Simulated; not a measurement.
A first try at a single point of MgB2, space group P6/mmm, using the DFT code, driven from Python.

The script reads `POSCAR`:
```text
MgB2
1.0
   3.08500000    0.00000000    0.00000000
  -1.54250000    2.67168837    0.00000000
   0.00000000    0.00000000    3.52300000
Mg B
1 2
Direct
   0.00000000    0.00000000    0.00000000
   0.33333333    0.66666667    0.50000000
   0.66666667    0.33333333    0.50000000
```

`mgb2_scf.py`
```python
"""SCF run for MgB2."""

from dataclasses import dataclass
import json
import sys

import dft as az
from ase.io import read
import matplotlib.pyplot as plt
import numpy as np
from pymatgen.core import Structure
from scipy.ndimage import map_coordinates


@dataclass
class RunConfig:
    functional: str = "pbe"
    cutoff: int = 510
    kgrid: tuple[int, ...] = (8, 8, 6)
    filling: str = "gaussian"
    smearing_width: float = 0.15
    scf_tol: float = 1e-08


cfg = RunConfig()

atoms = read("POSCAR", format="vasp")
mgb2 = az.Crystal.from_ase(atoms)

# functional, basis and sampling
job = (
    mgb2
    .functional(cfg.functional)
    .basis(cfg.cutoff)
    .kpoints(*cfg.kgrid)
    .occupations(cfg.filling, width=cfg.smearing_width)
    .scf(tolerance=cfg.scf_tol)
    .compute(density=True, density_of_states={"energy_step": 0.1, "method": "smearing", "broadening_width": 0.1, "projected": True}, stress=True)
)
try:
    result = job.run(threads=1)
except az.NonConvergedError as error:
    sys.exit(f"no convergence: {error}")
except az.RefusalError as error:
    sys.exit(f"input refused: {error}")
rep = result.report

energy = rep["free_energy_ev"]
print("MgB2: {:.6f} eV = {:.6f} Ry = {:.6f} Ha".format(energy, energy / 13.605693, energy / 27.211386))
print("Fermi level {:.4f} eV, {} k-points, {} symmetry operations".format(rep["fermi_energy_ev"], rep["n_kpoints"], rep["n_symmetry_ops"]))

final = Structure(result.lattice.cell_ang, [s.symbol for s in result.lattice.sites], [s.position_frac for s in result.lattice.sites])
# the grid holds the pseudo-density, which differs from the true one inside the cores
rho = result.density()
total = sum(channel.density_e_per_ang3 for channel in rho.channels[:2])
grid_cell = np.asarray(rho.fft_grid_basis) @ result.lattice.cell_ang
partner = min(final.get_neighbors(final[0], 5.0), key=lambda n: n.nn_distance)
line = np.linspace(final[0].coords, partner.coords, 13)
points = (line @ np.linalg.inv(grid_cell)) * rho.dims
values = map_coordinates(total, points.T, order=3, mode="grid-wrap")
print(f"from {final[0].specie} to {partner.specie}, {partner.nn_distance:.3f} A")
for t, value in zip(np.linspace(0, partner.nn_distance, 13), values):
    print(f"{t:7.3f} A  {value:9.4f} e/A^3")

keep = ["free_energy_ev", "energy_sigma0_ev", "fermi_energy_ev", "n_iterations", "converged", "magnetization_mub", "n_kpoints"]
with open("mgb2.json", "w") as handle:
    json.dump({key: rep[key] for key in keep}, handle, indent=1)

dos = result.density_of_states()
energy = np.asarray(dos.energies_ev) - dos.fermi_ev
projected = result.projected_density_of_states()
fig, ax = plt.subplots(figsize=(5, 3.4))
for name in sorted({site.species for site in projected.sites}):
    curve = sum(np.sum(part.g_bin_mean_per_ev, axis=0) for site in projected.sites if site.species == name for shell in site.shells for part in shell.curves)
    ax.plot(energy, curve, label=name)
    window = (energy > -4) & (energy <= 0)
    print(f"{name}: {curve[window].sum() * (energy[1] - energy[0]):.3f} projected states in the 4 eV under E_F")
ax.set(xlim=(-8, 6), xlabel="E - E_F (eV)", ylabel="states/eV")
ax.legend()
fig.savefig("pdos.png", dpi=100)

# accept the result only where the loop met its thresholds and nothing is doubted
problems = list(rep["published_state_doubts"])
if not rep["converged"] or rep.get("closed_by") != "deck_thresholds":
    problems.append("loop closed by " + str(rep.get("closed_by")))
print("accepted" if not problems else f"check before use: {problems}")

# pressure is a third of the trace
sigma = rep["stress_gpa"]
voigt = [sigma[0][0], sigma[1][1], sigma[2][2], sigma[1][2], sigma[0][2], sigma[0][1]]
print("stress xx yy zz yz xz xy (GPa, compression positive):", " ".join(f"{s:.3f}" for s in voigt))
print("P =", round(10 * float(np.mean(voigt[:3])), 2), "kbar")
```

```console
$ python mgb2_scf.py
Traceback (most recent call last):
  File "mgb2_scf.py", line 33, in <module>
    .functional(cfg.functional)
     ^^^^^^^^^^
AttributeError: 'Crystal' object has no attribute 'functional'
$ echo $?
1
```

Why does it end like this?

The fault: settings are called on the crystal, without .calculation(). The change:

The script, `mgb2_scf.py`:
```python
"""SCF run for MgB2."""

from dataclasses import dataclass
import json
import sys

import dft as az
from ase.io import read
import matplotlib.pyplot as plt
import numpy as np
from pymatgen.core import Structure
from scipy.ndimage import map_coordinates


@dataclass
class RunConfig:
    functional: str = "pbe"
    cutoff: int = 510
    kgrid: tuple[int, ...] = (8, 8, 6)
    filling: str = "gaussian"
    smearing_width: float = 0.15
    scf_tol: float = 1e-08


cfg = RunConfig()

atoms = read("POSCAR", format="vasp")
mgb2 = az.Crystal.from_ase(atoms)

# functional, basis and sampling
job = (
    mgb2.calculation()
    .functional(cfg.functional)
    .basis(cfg.cutoff)
    .kpoints(*cfg.kgrid)
    .occupations(cfg.filling, width=cfg.smearing_width)
    .scf(tolerance=cfg.scf_tol)
    .compute(density=True, density_of_states={"energy_step": 0.1, "method": "smearing", "broadening_width": 0.1, "projected": True}, stress=True)
)
try:
    result = job.run(threads=1)
except az.NonConvergedError as error:
    sys.exit(f"no convergence: {error}")
except az.RefusalError as error:
    sys.exit(f"input refused: {error}")
rep = result.report

energy = rep["free_energy_ev"]
print("MgB2: {:.6f} eV = {:.6f} Ry = {:.6f} Ha".format(energy, energy / 13.605693, energy / 27.211386))
print("Fermi level {:.4f} eV, {} k-points, {} symmetry operations".format(rep["fermi_energy_ev"], rep["n_kpoints"], rep["n_symmetry_ops"]))

final = Structure(result.lattice.cell_ang, [s.symbol for s in result.lattice.sites], [s.position_frac for s in result.lattice.sites])
# the grid holds the pseudo-density, which differs from the true one inside the cores
rho = result.density()
total = sum(channel.density_e_per_ang3 for channel in rho.channels[:2])
grid_cell = np.asarray(rho.fft_grid_basis) @ result.lattice.cell_ang
partner = min(final.get_neighbors(final[0], 5.0), key=lambda n: n.nn_distance)
line = np.linspace(final[0].coords, partner.coords, 13)
points = (line @ np.linalg.inv(grid_cell)) * rho.dims
values = map_coordinates(total, points.T, order=3, mode="grid-wrap")
print(f"from {final[0].specie} to {partner.specie}, {partner.nn_distance:.3f} A")
for t, value in zip(np.linspace(0, partner.nn_distance, 13), values):
    print(f"{t:7.3f} A  {value:9.4f} e/A^3")

keep = ["free_energy_ev", "energy_sigma0_ev", "fermi_energy_ev", "n_iterations", "converged", "magnetization_mub", "n_kpoints"]
with open("mgb2.json", "w") as handle:
    json.dump({key: rep[key] for key in keep}, handle, indent=1)

dos = result.density_of_states()
energy = np.asarray(dos.energies_ev) - dos.fermi_ev
projected = result.projected_density_of_states()
fig, ax = plt.subplots(figsize=(5, 3.4))
for name in sorted({site.species for site in projected.sites}):
    curve = sum(np.sum(part.g_bin_mean_per_ev, axis=0) for site in projected.sites if site.species == name for shell in site.shells for part in shell.curves)
    ax.plot(energy, curve, label=name)
    window = (energy > -4) & (energy <= 0)
    print(f"{name}: {curve[window].sum() * (energy[1] - energy[0]):.3f} projected states in the 4 eV under E_F")
ax.set(xlim=(-8, 6), xlabel="E - E_F (eV)", ylabel="states/eV")
ax.legend()
fig.savefig("pdos.png", dpi=100)

# accept the result only where the loop met its thresholds and nothing is doubted
problems = list(rep["published_state_doubts"])
if not rep["converged"] or rep.get("closed_by") != "deck_thresholds":
    problems.append("loop closed by " + str(rep.get("closed_by")))
print("accepted" if not problems else f"check before use: {problems}")

# pressure is a third of the trace
sigma = rep["stress_gpa"]
voigt = [sigma[0][0], sigma[1][1], sigma[2][2], sigma[1][2], sigma[0][2], sigma[0][1]]
print("stress xx yy zz yz xz xy (GPa, compression positive):", " ".join(f"{s:.3f}" for s in voigt))
print("P =", round(10 * float(np.mean(voigt[:3])), 2), "kbar")
```

With that change:

Output of `python mgb2_scf.py`:
```text
DeckWarning: output.stress: scf.convergence.dr2_threshold = 1e-8 eV is looser than the 3e-10 eV advised for a printed stress (1e-10 eV for each atom of the cell: 3). What an SCF threshold leaves in a stress goes as its square root, and in the free energy as [...]
MgB2: -2236.021349 eV = -164.344539 Ry = -82.172270 Ha
Fermi level 9.2237 eV, 40 k-points, 24 symmetry operations
from Mg to B, 2.505 A
  0.000 A    31.4219 e/A^3
  0.209 A    22.8988 e/A^3
  0.418 A     8.3086 e/A^3
  0.626 A     1.3036 e/A^3
  0.835 A     0.2213 e/A^3
  1.044 A     0.1667 e/A^3
  1.253 A     0.2090 e/A^3
  1.461 A     0.2926 e/A^3
  1.670 A     0.4205 e/A^3
  1.879 A     0.5823 e/A^3
  2.088 A     0.6342 e/A^3
  2.296 A     0.4217 e/A^3
  2.505 A     0.2333 e/A^3
B: 3.554 projected states in the 4 eV under E_F
Mg: 0.096 projected states in the 4 eV under E_F
accepted
stress xx yy zz yz xz xy (GPa, compression positive): -0.797 -0.797 -1.131 0.000 0.000 -0.000
P = -9.08 kbar
```
(Warnings from the package without file and line, shortened.)

It writes `mgb2.json`:
```json
{
 "free_energy_ev": -2236.0213491589047,
 "energy_sigma0_ev": -2236.0145011320965,
 "fermi_energy_ev": 9.223702563639245,
 "n_iterations": 6,
 "converged": true,
 "magnetization_mub": 0.0,
 "n_kpoints": 40
}
```

Notes:
- Total energies depend on the potentials; only differences at equal settings carry meaning. A total without «per atom» is that of the cell as typed.
- For a metal this k-point mesh is coarse: on a finer one energies can move by several to tens of meV an atom and pressures by half a GPa or more, differences at one mesh by less.
- The zero of the levels is a convention of the potentials, so an absolute Fermi energy is no work function.
- Projections exist only for the shells that the potentials hold, some of them semicore, and samples at single energies can miss narrow peaks.
- Densities and potentials on the grid are those of the valence electrons, and inside the cores they hang on the potentials used.
- The starting cell is as deposited in a crystallographic database; the results hold for this polymorph, which needn't be the stable one.
- The computed bands are complete only to about 7.1 eV above the Fermi level; beyond that the density of states is undercounted.
- Hardware and time: 1.7 s on 1 thread of Intel(R) Xeon(R) 6975P-C (Granite Rapids), with other jobs on the host, peak memory 0.46 GiB.

(Lines on the test bed's own set-up are left out of the output.)
